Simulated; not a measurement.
# LuNb4: a trial structure relaxed, part 2 of 3

Aim: relax a trial structure of LuNb4 and see where it ends.

DFT PBE, scalar-relativistic, plane waves, PAW. The steps go on from the part before.

## (3) A loose first relaxation

input.yaml

```yaml
crystal:
  lattice:
    - [-2.78391352, 2.78391352, 2.78391352]
    - [2.78391352, -2.78391352, 2.78391352]
    - [2.78391352, 2.78391352, -2.78391352]
  atoms:
    - { symbol: Lu, position: [0.0, 0.0, 0.0] }
    - { symbol: Nb, position: [0.0, 0.0, 0.5] }
    - { symbol: Nb, position: [0.0, 0.5, 0.0] }
    - { symbol: Nb, position: [0.5, 0.0, 0.0] }
    - { symbol: Nb, position: [0.5, 0.5, 0.5] }
basis:
  ecutwfc: 420
kpoints:
  mp_grid: { grid: [4, 4, 4] }
hamiltonian:
  xc: pbe
scf:
  occupations: { method: gaussian, width: 0.1 }
  lower_state_search: "off"
output:
  forces: true
  stress: true
  eigenvalues: true
relax:
  adjacent_minimum: "off"
  f_tol: 0.04
  max_steps: 70
  cell: { stress_tol: 0.4 }
```

On the command line:

```console
$ dft run input.yaml --threads 1 --pin off --max-ram 2048MiB --backend cpu --events-out ev --progress --plain --runs-dir out
```

Standard output:

```text
Warning: RAYON_NUM_THREADS=1 ignored (pool sized by the plan → 1); use --threads N
Engine: dft, aarch64-unknown-linux-gnu
Pseudopotentials: kind: paw
Pseudopotential: Lu, paw, valence charge 25, recommended cutoff 420 eV (normal), Lu.paw
Pseudopotential: Nb, paw, valence charge 13, recommended cutoff 420 eV (normal), Nb.paw
Functional definition: PBE
  parameter kappa = 0.804
  parameter beta = 0.06672455060314922
  exchange = pbe_x(kappa = kappa, mu = beta*pi^2/3)
  correlation = pbe_c(beta = beta)
Crystal: 5 atoms, lattice volume = 86.303 Å³
Basis set: ecut = 420 eV, 1721 PW (Γ), exchange–correlation on 72×72×72 points (8 copies of the dense FFT grid, shifted against one another)
Bands: 47, of which v1, the nominal top of the filled ones, is band 39 counted from 1 (38 counted from 0)
Symmetry: 48 space group operations
Space group: Im-3m (ITA 229), of the structure as read, at distance tolerance 4.4e-5 Å
k-points: 8 of 64
Non-local potential: Lu, projectors of the file, l = 0: 3, l = 1: 2, l = 2: 2, l = 3: 3
Non-local potential: Nb, projectors of the file, l = 0: 3, l = 1: 2, l = 2: 2, l = 3: 1
PAW form: soft (Blöchl's): semilocal exchange-correlation on the pseudo side does not see the compensation charge
PAW one-centre angular grid: Lu, 590 points (default); XC on 64 Gauss nodes
PAW one-centre angular grid: Nb, 590 points (default); XC on 64 Gauss nodes
Initial density: superposition of atomic densities (neutral atoms: chi_scale 0, normalization atom), corrected by the library's trained network
Initial wavefunctions: pseudopotential atomic-orbital guess
Functional: x = pbe(κ = 0.804, μ = 0.2195149727645171), c = pbe(β = 0.06672455060314922)
SCF iter   1: F=—  HF=-32930.063457 eV  |F-HF|=—  |Δ(HF+E_count)|=         —  Δρ=1.94e-2  dr2=1.63e-1  ethr=1.77e-3  ⟨swp⟩=6.6  Hψ=1625  notcnv=0
preconditioner: auto → Kerker (q_TF=auto, 2.677 Å⁻¹)  [metal: Δε(μ)=0.066 eV  Ē_g=16.825 eV  σ=0.100 eV  W_gap=0.33  n_scr=18 (ndim 8)  ℏωp=32.7 eV  f_vac=0.000  D(μ)=5.71/eV (n_scr^D=54)]
SCF iter   2: F=—  HF=-32930.027045 eV  |F-HF|=—  |Δ(HF+E_count)|=   3.64e-2  Δρ=1.03e-2  dr2=5.48e-2  ethr=2.11e-4  ⟨swp⟩=2.8  Hψ=794  notcnv=0  defer=13
SCF iter   3: F=—  HF=-32930.020713 eV  |F-HF|=—  |Δ(HF+E_count)|=   6.33e-3  Δρ=4.89e-3  dr2=1.06e-2  ethr=7.12e-5  ⟨swp⟩=2.8  Hψ=552  notcnv=0  defer=13
SCF iter   4: F=—  HF=-32930.016955 eV  |F-HF|=—  |Δ(HF+E_count)|=   3.76e-3  Δρ=1.04e-3  dr2=9.77e-4  ethr=1.38e-5  ⟨swp⟩=2.0  Hψ=616  notcnv=0  defer=9
SCF iter   5: F=—  HF=-32930.016855 eV  |F-HF|=—  |Δ(HF+E_count)|=   9.98e-5  Δρ=2.39e-4  dr2=4.58e-5  ethr=1.27e-6  ⟨swp⟩=2.1  Hψ=651  notcnv=0  defer=9
SCF iter   6: F=—  HF=-32930.016859 eV  |F-HF|=—  |Δ(HF+E_count)|=   4.26e-6  Δρ=8.83e-5  dr2=7.54e-6  ethr=5.95e-8  ⟨swp⟩=2.6  Hψ=711  notcnv=0  defer=9
SCF iter   7: F=—  HF=-32930.016855 eV  |F-HF|=—  |Δ(HF+E_count)|=   4.38e-6  Δρ=2.03e-5  dr2=3.60e-7  ethr=9.79e-9  ⟨swp⟩=2.9  Hψ=688  notcnv=0  defer=9
SCF iter   8: F=—  HF=-32930.016855 eV  |F-HF|=—  |Δ(HF+E_count)|=   8.20e-8  Δρ=7.35e-6  dr2=4.85e-8  ethr=1.30e-10  ⟨swp⟩=13.5  Hψ=2265  notcnv=0
SCF iter   9: F=-32930.016855 eV  HF=-32930.016855 eV  |F-HF|=8.31e-9  |Δ(HF+E_count)|=   6.38e-8  Δρ=2.51e-6  dr2=6.38e-9  ethr=6.30e-11  ⟨swp⟩=6.5  Hψ=1620  notcnv=0
SCF 1 converged in 9 iterations: F = -32930.016855 eV  dr2 = 6.38e-9
relax step   1: F+E_penalty+E_count = -32930.01685471 eV  Δ(F+E_penalty+E_count) = +0.000e0 eV  max|allowed force component| = 5.522e-29 eV/Å  Δτ_max = 0.0000 Å  P = +44.796 GPa  Ω = 86.303 Å³  (9 SCF iters, dr2 threshold 1.00e-7 eV, accepted)
Crystal: 5 atoms, lattice volume = 99.550 Å³
Basis set: ecut = 420 eV, 1961 PW (Γ), exchange–correlation on 72×72×72 points (8 copies of the dense FFT grid, shifted against one another)
Initial density: handed on by an earlier stage of this run
Initial wavefunctions: those handed on with the density
iter 1 solved again at ethr=9.15e-4 eV; its pass at ethr=3.10e-3 eV (dr2=7.05e-1 eV) is discarded
SCF iter   1: F=—  HF=-32932.582976 eV  |F-HF|=—  |Δ(HF+E_count)|=         —  Δρ=1.65e-2  dr2=7.08e-1  ethr=9.15e-4  ⟨swp⟩=2.0  Hψ=2741  notcnv=0
preconditioner: auto → Resta (q_TF=auto, 2.614 Å⁻¹)  ε∞=30.0  [insulator: Δε(μ)=0.142 eV  Ē_g=4.201 eV  σ=0.100 eV  W_gap=0.54  n_scr=18 (ndim 8)  ℏωp=22.6 eV  f_vac=0.000  D(μ)=9.01/eV (n_scr^D=134)  ε∞_Penn≈30.0]
SCF iter   2: F=—  HF=-32932.447231 eV  |F-HF|=—  |Δ(HF+E_count)|=   1.36e-1  Δρ=9.14e-3  dr2=2.40e-1  ethr=9.15e-4  ⟨swp⟩=3.5  Hψ=530  notcnv=0
SCF iter   3: F=—  HF=-32932.397163 eV  |F-HF|=—  |Δ(HF+E_count)|=   5.01e-2  Δρ=2.48e-3  dr2=6.55e-3  ethr=3.11e-4  ⟨swp⟩=3.6  Hψ=750  notcnv=0  defer=1
SCF iter   4: F=—  HF=-32932.394178 eV  |F-HF|=—  |Δ(HF+E_count)|=   2.98e-3  Δρ=1.87e-3  dr2=2.19e-3  ethr=8.50e-6  ⟨swp⟩=3.0  Hψ=965  notcnv=0  defer=5
SCF iter   5: F=—  HF=-32932.393609 eV  |F-HF|=—  |Δ(HF+E_count)|=   5.69e-4  Δρ=4.39e-4  dr2=3.61e-4  ethr=2.85e-6  ⟨swp⟩=3.1  Hψ=778  notcnv=0  defer=6
SCF iter   6: F=—  HF=-32932.393463 eV  |F-HF|=—  |Δ(HF+E_count)|=   1.46e-4  Δρ=1.85e-4  dr2=5.61e-5  ethr=4.69e-7  ⟨swp⟩=3.1  Hψ=783  notcnv=0  defer=6
SCF iter   7: F=—  HF=-32932.393460 eV  |F-HF|=—  |Δ(HF+E_count)|=   2.59e-6  Δρ=1.02e-4  dr2=1.08e-5  ethr=7.29e-8  ⟨swp⟩=2.5  Hψ=657  notcnv=0  defer=6
SCF iter   8: F=—  HF=-32932.393458 eV  |F-HF|=—  |Δ(HF+E_count)|=   2.22e-6  Δρ=2.16e-5  dr2=5.17e-7  ethr=1.40e-8  ⟨swp⟩=2.2  Hψ=637  notcnv=0  defer=6
SCF iter   9: F=-32932.393458 eV  HF=-32932.393458 eV  |F-HF|=1.66e-8  |Δ(HF+E_count)|=   5.14e-8  Δρ=6.46e-6  dr2=3.30e-8  ethr=6.49e-10  ⟨swp⟩=12.9  Hψ=2356  notcnv=0
SCF 2 converged in 9 iterations: F = -32932.393458 eV  dr2 = 3.30e-8
relax step   2: F+E_penalty+E_count = -32932.39345794 eV  Δ(F+E_penalty+E_count) = -2.377e0 eV  max|allowed force component| = 1.672e-29 eV/Å  Δτ_max = 0.0000 Å  P = +16.041 GPa  Ω = 99.550 Å³  energy of the carried Pulay correction = -4.871e-3 eV  (9 SCF iters, dr2 threshold 5.00e-7 eV, accepted)
Crystal: 5 atoms, lattice volume = 108.846 Å³
Basis set: ecut = 420 eV, 2123 PW (Γ), exchange–correlation on 72×72×72 points (8 copies of the dense FFT grid, shifted against one another)
iter 1 solved again at ethr=3.30e-4 eV; its pass at ethr=3.10e-3 eV (dr2=2.54e-1 eV) is discarded
SCF iter   1: F=—  HF=-32933.030788 eV  |F-HF|=—  |Δ(HF+E_count)|=         —  Δρ=9.49e-3  dr2=2.54e-1  ethr=3.30e-4  ⟨swp⟩=2.0  Hψ=2545  notcnv=0
preconditioner: auto → Kerker (q_TF=auto, 2.575 Å⁻¹)  [metal: Δε(μ)=0.066 eV  Ē_g=3.906 eV  σ=0.100 eV  W_gap=0.32  n_scr=42 (ndim 8)  ℏωp=21.6 eV  f_vac=0.000  D(μ)=13.04/eV (n_scr^D=176)]
SCF iter   2: F=—  HF=-32932.985747 eV  |F-HF|=—  |Δ(HF+E_count)|=   4.50e-2  Δρ=5.34e-3  dr2=9.02e-2  ethr=3.30e-4  ⟨swp⟩=2.2  Hψ=481  notcnv=0
SCF iter   3: F=—  HF=-32932.968430 eV  |F-HF|=—  |Δ(HF+E_count)|=   1.73e-2  Δρ=1.44e-3  dr2=2.29e-3  ethr=1.17e-4  ⟨swp⟩=3.1  Hψ=718  notcnv=0  defer=1
SCF iter   4: F=—  HF=-32932.968447 eV  |F-HF|=—  |Δ(HF+E_count)|=   1.66e-5  Δρ=1.24e-3  dr2=1.06e-3  ethr=2.98e-6  ⟨swp⟩=3.0  Hψ=854  notcnv=0  defer=1
SCF iter   5: F=—  HF=-32932.968061 eV  |F-HF|=—  |Δ(HF+E_count)|=   3.86e-4  Δρ=2.84e-4  dr2=1.57e-4  ethr=1.37e-6  ⟨swp⟩=3.1  Hψ=855  notcnv=0  defer=1
SCF iter   6: F=—  HF=-32932.968008 eV  |F-HF|=—  |Δ(HF+E_count)|=   5.25e-5  Δρ=1.43e-4  dr2=3.56e-5  ethr=2.04e-7  ⟨swp⟩=2.4  Hψ=656  notcnv=0  defer=1
SCF iter   7: F=—  HF=-32932.968005 eV  |F-HF|=—  |Δ(HF+E_count)|=   3.04e-6  Δρ=8.74e-5  dr2=8.56e-6  ethr=4.62e-8  ⟨swp⟩=2.5  Hψ=684  notcnv=0  defer=1
SCF iter   8: F=-32932.968002 eV  HF=-32932.968002 eV  |F-HF|=1.88e-7  |Δ(HF+E_count)|=   2.49e-6  Δρ=1.04e-5  dr2=7.36e-8  ethr=6.49e-10  ⟨swp⟩=11.1  Hψ=2649  notcnv=0
SCF 3 converged in 8 iterations: F = -32932.968002 eV  dr2 = 7.36e-8
relax step   3: F+E_penalty+E_count = -32932.96800230 eV  Δ(F+E_penalty+E_count) = -5.745e-1 eV  max|allowed force component| = 2.735e-29 eV/Å  Δτ_max = 0.0000 Å  P = +4.776 GPa  Ω = 108.846 Å³  energy of the carried Pulay correction = -7.898e-3 eV  (8 SCF iters, dr2 threshold 5.00e-7 eV, accepted)
Crystal: 5 atoms, lattice volume = 113.330 Å³
Basis set: ecut = 420 eV, 2171 PW (Γ), exchange–correlation on 72×72×72 points (8 copies of the dense FFT grid, shifted against one another)
iter 1 solved again at ethr=5.85e-5 eV; its pass at ethr=3.10e-3 eV (dr2=4.50e-2 eV) is discarded
SCF iter   1: F=—  HF=-32933.057911 eV  |F-HF|=—  |Δ(HF+E_count)|=         —  Δρ=3.97e-3  dr2=4.45e-2  ethr=5.85e-5  ⟨swp⟩=2.9  Hψ=2427  notcnv=0
preconditioner: auto → Kerker (q_TF=auto, 2.558 Å⁻¹)  [metal: Δε(μ)=0.044 eV  Ē_g=3.810 eV  σ=0.100 eV  W_gap=0.24  n_scr=42 (ndim 8)  ℏωp=21.2 eV  f_vac=0.000  D(μ)=15.63/eV (n_scr^D=224)]
SCF iter   2: F=—  HF=-32933.050153 eV  |F-HF|=—  |Δ(HF+E_count)|=   7.76e-3  Δρ=2.12e-3  dr2=1.43e-2  ethr=5.78e-5  ⟨swp⟩=2.1  Hψ=463  notcnv=0
SCF iter   3: F=—  HF=-32933.047693 eV  |F-HF|=—  |Δ(HF+E_count)|=   2.46e-3  Δρ=7.26e-4  dr2=5.35e-4  ethr=1.86e-5  ⟨swp⟩=2.5  Hψ=602  notcnv=0
SCF iter   4: F=—  HF=-32933.047497 eV  |F-HF|=—  |Δ(HF+E_count)|=   1.95e-4  Δρ=3.77e-4  dr2=1.34e-4  ethr=6.94e-7  ⟨swp⟩=3.0  Hψ=880  notcnv=0
SCF iter   5: F=—  HF=-32933.047447 eV  |F-HF|=—  |Δ(HF+E_count)|=   5.06e-5  Δρ=1.04e-4  dr2=2.31e-5  ethr=1.75e-7  ⟨swp⟩=3.0  Hψ=821  notcnv=0
SCF iter   6: F=—  HF=-32933.047442 eV  |F-HF|=—  |Δ(HF+E_count)|=   4.42e-6  Δρ=3.86e-5  dr2=2.78e-6  ethr=3.00e-8  ⟨swp⟩=2.6  Hψ=701  notcnv=0
SCF iter   7: F=-32933.047442 eV  HF=-32933.047442 eV  |F-HF|=2.19e-7  |Δ(HF+E_count)|=   4.67e-8  Δρ=1.52e-5  dr2=3.42e-7  ethr=6.49e-10  ⟨swp⟩=9.6  Hψ=2168  notcnv=0
the search or the solves at the SCF's close seem to have found levels that the self-consistency loop had missed (the run counts 1). By its estimate they hold under 1e-12 electrons; where the run keeps them, the occupations were computed again with them
SCF 4 converged in 7 iterations: F = -32933.047442 eV  dr2 = 3.42e-7
relax step   4: F+E_penalty+E_count = -32933.04744216 eV  Δ(F+E_penalty+E_count) = -7.944e-2 eV  max|allowed force component| = 1.068e-29 eV/Å  Δτ_max = 0.0000 Å  P = +1.117 GPa  Ω = 113.330 Å³  energy of the carried Pulay correction = -9.258e-3 eV  (7 SCF iters, dr2 threshold 5.00e-7 eV, accepted)
Crystal: 5 atoms, lattice volume = 114.956 Å³
Basis set: ecut = 420 eV, 2243 PW (Γ), exchange–correlation on 72×72×72 points (8 copies of the dense FFT grid, shifted against one another)
iter 1 solved again at ethr=9.67e-6 eV; its pass at ethr=3.10e-3 eV (dr2=7.45e-3 eV) is discarded
SCF iter   1: F=—  HF=-32933.053544 eV  |F-HF|=—  |Δ(HF+E_count)|=         —  Δρ=1.42e-3  dr2=6.02e-3  ethr=9.67e-6  ⟨swp⟩=3.0  Hψ=2325  notcnv=0
preconditioner: auto → Kerker (q_TF=auto, 2.552 Å⁻¹)  [metal: Δε(μ)=0.013 eV  Ē_g=3.782 eV  σ=0.100 eV  W_gap=0.07  n_scr=42 (ndim 8)  ℏωp=21.1 eV  f_vac=0.000  D(μ)=16.17/eV (n_scr^D=248)]
SCF iter   2: F=—  HF=-32933.052491 eV  |F-HF|=—  |Δ(HF+E_count)|=   1.05e-3  Δρ=7.77e-4  dr2=1.89e-3  ethr=7.82e-6  ⟨swp⟩=2.0  Hψ=420  notcnv=0
SCF iter   3: F=—  HF=-32933.052150 eV  |F-HF|=—  |Δ(HF+E_count)|=   3.41e-4  Δρ=1.80e-4  dr2=4.09e-5  ethr=2.46e-6  ⟨swp⟩=2.1  Hψ=521  notcnv=0
SCF iter   4: F=—  HF=-32933.052172 eV  |F-HF|=—  |Δ(HF+E_count)|=   2.22e-5  Δρ=1.71e-4  dr2=2.15e-5  ethr=5.31e-8  ⟨swp⟩=3.0  Hψ=857  notcnv=0
SCF iter   5: F=—  HF=-32933.052162 eV  |F-HF|=—  |Δ(HF+E_count)|=   9.90e-6  Δρ=4.00e-5  dr2=2.54e-6  ethr=2.79e-8  ⟨swp⟩=3.0  Hψ=805  notcnv=0
SCF iter   6: F=-32933.052161 eV  HF=-32933.052162 eV  |F-HF|=1.79e-7  |Δ(HF+E_count)|=   5.73e-7  Δρ=1.32e-5  dr2=3.13e-7  ethr=6.49e-10  ⟨swp⟩=9.2  Hψ=2084  notcnv=0
SCF 5 converged in 6 iterations: F = -32933.052161 eV  dr2 = 3.13e-7
relax step   5: F+E_penalty+E_count = -32933.05216138 eV  Δ(F+E_penalty+E_count) = -4.719e-3 eV  max|allowed force component| = 1.651e-29 eV/Å  Δτ_max = 0.0000 Å  P = -0.082 GPa  Ω = 114.956 Å³  energy of the carried Pulay correction = -9.737e-3 eV  (6 SCF iters, dr2 threshold 5.00e-7 eV, accepted)
Initial wavefunctions: pseudopotential atomic-orbital guess (no wavefunctions were taken with the density)
iter 1 solved again at ethr=1.68e-7 eV; its pass at ethr=3.10e-3 eV (dr2=1.29e-4 eV) is discarded
SCF iter   1: F=—  HF=-32933.067415 eV  |F-HF|=—  |Δ(HF+E_count)|=         —  Δρ=4.15e-4  dr2=2.25e-5  ethr=1.68e-7  ⟨swp⟩=4.1  Hψ=2958  notcnv=0
preconditioner: auto → Kerker (q_TF=auto, 2.552 Å⁻¹)  [metal: Δε(μ)=0.016 eV  Ē_g=3.792 eV  σ=0.100 eV  W_gap=0.09  n_scr=42 (ndim 8)  ℏωp=21.1 eV  f_vac=0.000  D(μ)=16.30/eV (n_scr^D=248)]
SCF iter   2: F=—  HF=-32933.067534 eV  |F-HF|=—  |Δ(HF+E_count)|=   1.19e-4  Δρ=2.20e-4  dr2=7.87e-6  ethr=2.92e-8  ⟨swp⟩=2.2  Hψ=624  notcnv=0
SCF iter   3: F=—  HF=-32933.067574 eV  |F-HF|=—  |Δ(HF+E_count)|=   3.98e-5  Δρ=1.19e-4  dr2=2.08e-6  ethr=1.02e-8  ⟨swp⟩=2.1  Hψ=634  notcnv=0
SCF iter   4: F=—  HF=-32933.067585 eV  |F-HF|=—  |Δ(HF+E_count)|=   1.15e-5  Δρ=9.01e-6  dr2=9.82e-8  ethr=2.71e-9  ⟨swp⟩=2.0  Hψ=662  notcnv=0
SCF iter   5: F=—  HF=-32933.067586 eV  |F-HF|=—  |Δ(HF+E_count)|=   7.52e-9  Δρ=2.03e-6  dr2=5.64e-9  ethr=1.28e-10  ⟨swp⟩=2.1  Hψ=666  notcnv=0
SCF iter   6: F=-32933.067586 eV  HF=-32933.067586 eV  |F-HF|=1.38e-10  |Δ(HF+E_count)|=  2.11e-10  Δρ=7.63e-7  dr2=7.27e-10  ethr=4.16e-12  ⟨swp⟩=6.9  Hψ=1841  notcnv=0
SCF 6 converged in 6 iterations: F = -32933.067586 eV  dr2 = 7.27e-10
relax step   6: F+E_penalty+E_count = -32933.06758550 eV  Δ(F+E_penalty+E_count) = -1.542e-2 eV  max|allowed force component| = 1.115e-29 eV/Å  Δτ_max = 0.0000 Å  P = +0.057 GPa  Ω = 114.956 Å³  stress off target by 5.66e-2 GPa  SCF on the basis re-selected at this cell (its energy is not comparable with the rows above)  (6 SCF iters)
basis re-selected at this cell: Δ(F+E_penalty+E_count) = -1.542e-2 eV, ΔP = +0.139 GPa vs the last step (what re-selecting the basis moved, of the pressure what is left beyond the Pulay correction that the steps carried, after the strain that the cell walked since its last selection, with what the two solves' SCF thresholds leave and, on support functions, any second-order correction that the steps lacked; it is no measure of the basis error at this ecutwfc). This SCF's stress stands 5.66e-2 GPa from its target on what of the cell is left free (relax.cell.stress_tol is 4.00e-1 GPa) and its largest allowed force component is 1.11e-29 eV/Å (relax.f_tol is 4.00e-2 eV/Å): within both
SCF converged after 6 iterations
Free energy (F): -32933.067586 eV
Harris-Foulkes:  -32933.067586 eV  (|F-HF|=1.38e-10)
Internal energy: -32932.986077 eV  (E = F + TS)
E sigma→0 (E₀):  -32933.026831 eV
Entropy (-TS):   -0.081508 eV (-16.302 meV/atom)
Fermi energy:    14.070634 eV
--- Per-component energies (eV) ---
  E_band       = -454.205142
  E_kinetic    = 2004.110869
  E_local      = -11677.131455  (includes V_loc(G=0)·N_el)
  E_nonlocal   = 1059.906763
  E_hartree    = 4675.688915
  E_xc         = -918.279993
  E_vxc        = -1107.474717  (∫ρ·V_xc dr)
  E_paw        = -19670.550136  (= ΣΔE_a)
  E_vpaw       = -84.993464  (= ΣTr[D̂ρ^β])
  E_aug_tail   = 0.000068  (compensation charges beyond the density's cutoff)
  E_ewald      = -8406.731108
  E_smearing   = -0.081508  (= −TS)
  E_closure    = -0.000000  (closes the sum)
  Σ components = -32933.067586   (vs F -32933.067586, Δ=0.00e0)
--- Forces (eV/Å), atoms counted from 1 ---
  atom   1  Lu    -0.00000000     0.00000000    -0.00000000
  atom   2  Nb     0.00000000    -0.00000000    -0.00000000
  atom   3  Nb     0.00000000    -0.00000000     0.00000000
  atom   4  Nb     0.00000000    -0.00000000    -0.00000000
  atom   5  Nb     0.00000000     0.00000000     0.00000000
  max |Σ_I F_I| component: 2.48e-29 eV/Å
--- Stress (GPa, compression-positive) ---
        0.056637       0.000000       0.000000
        0.000000       0.056637       0.000000
        0.000000      -0.000000       0.056637
  P = ⅓ Tr σ = 0.0566 GPa (0.566 kbar)
--- Band table (eV; the first three rows and the last of 8) ---
  k-point 0: bands = ["-41.0179", "-40.6954", "-40.6954", "-40.6954", "-40.5385", "-17.2829", "-17.2829", "-17.2829", "-17.0157", "-17.0157", "-17.0157", "-16.6252", "-16.6252", "-16.6252", "-16.5865", "-16.4963", "-16.4963", "-11.4133", "-11.4133", "-11.4133", "8.7660", "10.0946", "10.0946", "10.0946", "10.0967", "10.1200", "10.1200", "10.1200", "10.4788", "10.4788", "11.3567", "11.4685", "11.4685", "11.4685", "12.0132", "12.0132", "14.3256", "14.3256", "14.3256", "15.6975", "15.6975", "15.6975", "17.0164", "17.0164", "17.0164", "17.8727", "17.8727"]
  k-point 1: bands = ["-40.9793", "-40.7119", "-40.6959", "-40.6956", "-40.5633", "-17.2564", "-17.1746", "-17.1656", "-16.9849", "-16.9811", "-16.9398", "-16.6905", "-16.6833", "-16.6611", "-16.6065", "-16.5725", "-16.5221", "-11.5872", "-11.4977", "-11.4170", "9.4485", "10.0346", "10.0513", "10.0714", "10.0715", "10.0915", "10.1055", "10.1123", "10.9428", "11.0494", "11.4488", "11.9002", "12.0302", "12.2201", "12.3686", "12.4094", "14.0389", "14.1287", "14.6842", "14.8407", "15.2499", "15.4233", "15.8030", "16.0288", "16.2542", "16.4027", "16.6160"]
  k-point 2: bands = ["-40.9273", "-40.7442", "-40.6963", "-40.6958", "-40.5858", "-17.2319", "-17.0723", "-16.9435", "-16.8967", "-16.8662", "-16.8462", "-16.8186", "-16.8036", "-16.7609", "-16.7516", "-16.5671", "-16.5623", "-11.7639", "-11.5821", "-11.4208", "10.0027", "10.0200", "10.0544", "10.0608", "10.0765", "10.1009", "10.1068", "10.4764", "11.3718", "11.5115", "12.3227", "12.5337", "12.5629", "12.5997", "12.9739", "13.7212", "13.9335", "13.9638", "13.9939", "14.0091", "14.0563", "14.5529", "14.7913", "15.1997", "15.8214", "16.0622", "16.0881"]
  k-point 7: bands = ["-40.7747", "-40.7438", "-40.7438", "-40.7438", "-40.6491", "-17.1739", "-17.0800", "-17.0800", "-17.0159", "-17.0159", "-17.0159", "-16.5985", "-16.5985", "-16.5985", "-16.5379", "-16.5379", "-16.5379", "-11.7768", "-11.7768", "-11.7768", "9.9745", "9.9745", "9.9745", "9.9806", "10.0673", "10.0673", "10.0673", "11.8538", "11.8538", "11.8538", "12.6709", "12.6709", "12.6709", "12.7912", "12.7912", "12.7912", "13.2692", "13.2692", "13.9084", "15.3281", "15.3281", "15.3281", "15.3490", "15.3490", "15.3490", "16.8667", "16.9064"]
--- Relaxed structure (5 steps of the walk, 5 accepted, 1 SCFs on fresh bases) ---
  F+E_penalty+E_count = -32933.06758550 eV   max|allowed force component| = 1.115e-29 eV/Å   (the final SCF, on the basis selected at the relaxed cell)
  cell:  # Å, volume = 114.9556 Å³
    - [-3.0630688174265335, 3.0630688174265335, 3.0630688174265335]
    - [3.0630688174265335, -3.0630688174265335, 3.0630688174265335]
    - [3.0630688174265335, 3.0630688174265335, -3.0630688174265335]
  atoms:
    - { symbol: Lu, position: [1.5767427041278788e-34, -1.1731888127610775e-34, -4.7273455845932034e-35] }
    - { symbol: Nb, position: [0.0, 0.0, 0.5] }
    - { symbol: Nb, position: [0.0, 0.5, 0.0] }
    - { symbol: Nb, position: [0.5, 0.0, 0.0] }
    - { symbol: Nb, position: [0.5, 0.5, 0.5] }
```

Wall time 20 s (1 thread of Arm Neoverse V1, shared host); peak memory 0.39 GiB.

The steps of the relaxation:

| step | energy from step 1 (eV/cell) | largest force component (eV/Å) | pressure (GPa) | volume (Å³) |
| --- | --- | --- | --- | --- |
| 1 | 0.0000 | 0.0000 | 44.80 | 86.30 |
| 2 | -2.3766 | 0.0000 | 16.04 | 99.55 |
| 3 | -2.9511 | 0.0000 | 4.78 | 108.85 |
| 4 | -3.0306 | 0.0000 | 1.12 | 113.33 |
| 5 | -3.0353 | 0.0000 | -0.08 | 114.96 |
| 6 | -3.0507 | 0.0000 | 0.06 | 114.96 |

Step 1 is the start. Step 6 repeats the geometry before it on a plane-wave basis chosen anew for that cell, so its energy need not be comparable with the rows above.

Lengths and angles in the start's conventional setting:

|  | before | after | change |
| --- | --- | --- | --- |
| a (Å) | 5.568 | 6.126 | +10.0 % |
| b (Å) | 5.568 | 6.126 | +10.0 % |
| c (Å) | 5.568 | 6.126 | +10.0 % |
| volume (Å³/atom) | 17.26 | 22.99 | +33.2 % |
| shortest distance (Å) | 2.411 | 2.653 | +10.0 % |
| space group (0.01 Å) | Im-3m | Im-3m | same |

Forces and stress were held to the start's 48 operations: a distortion of lower symmetry was not tested.

[end of part 2 of 3]
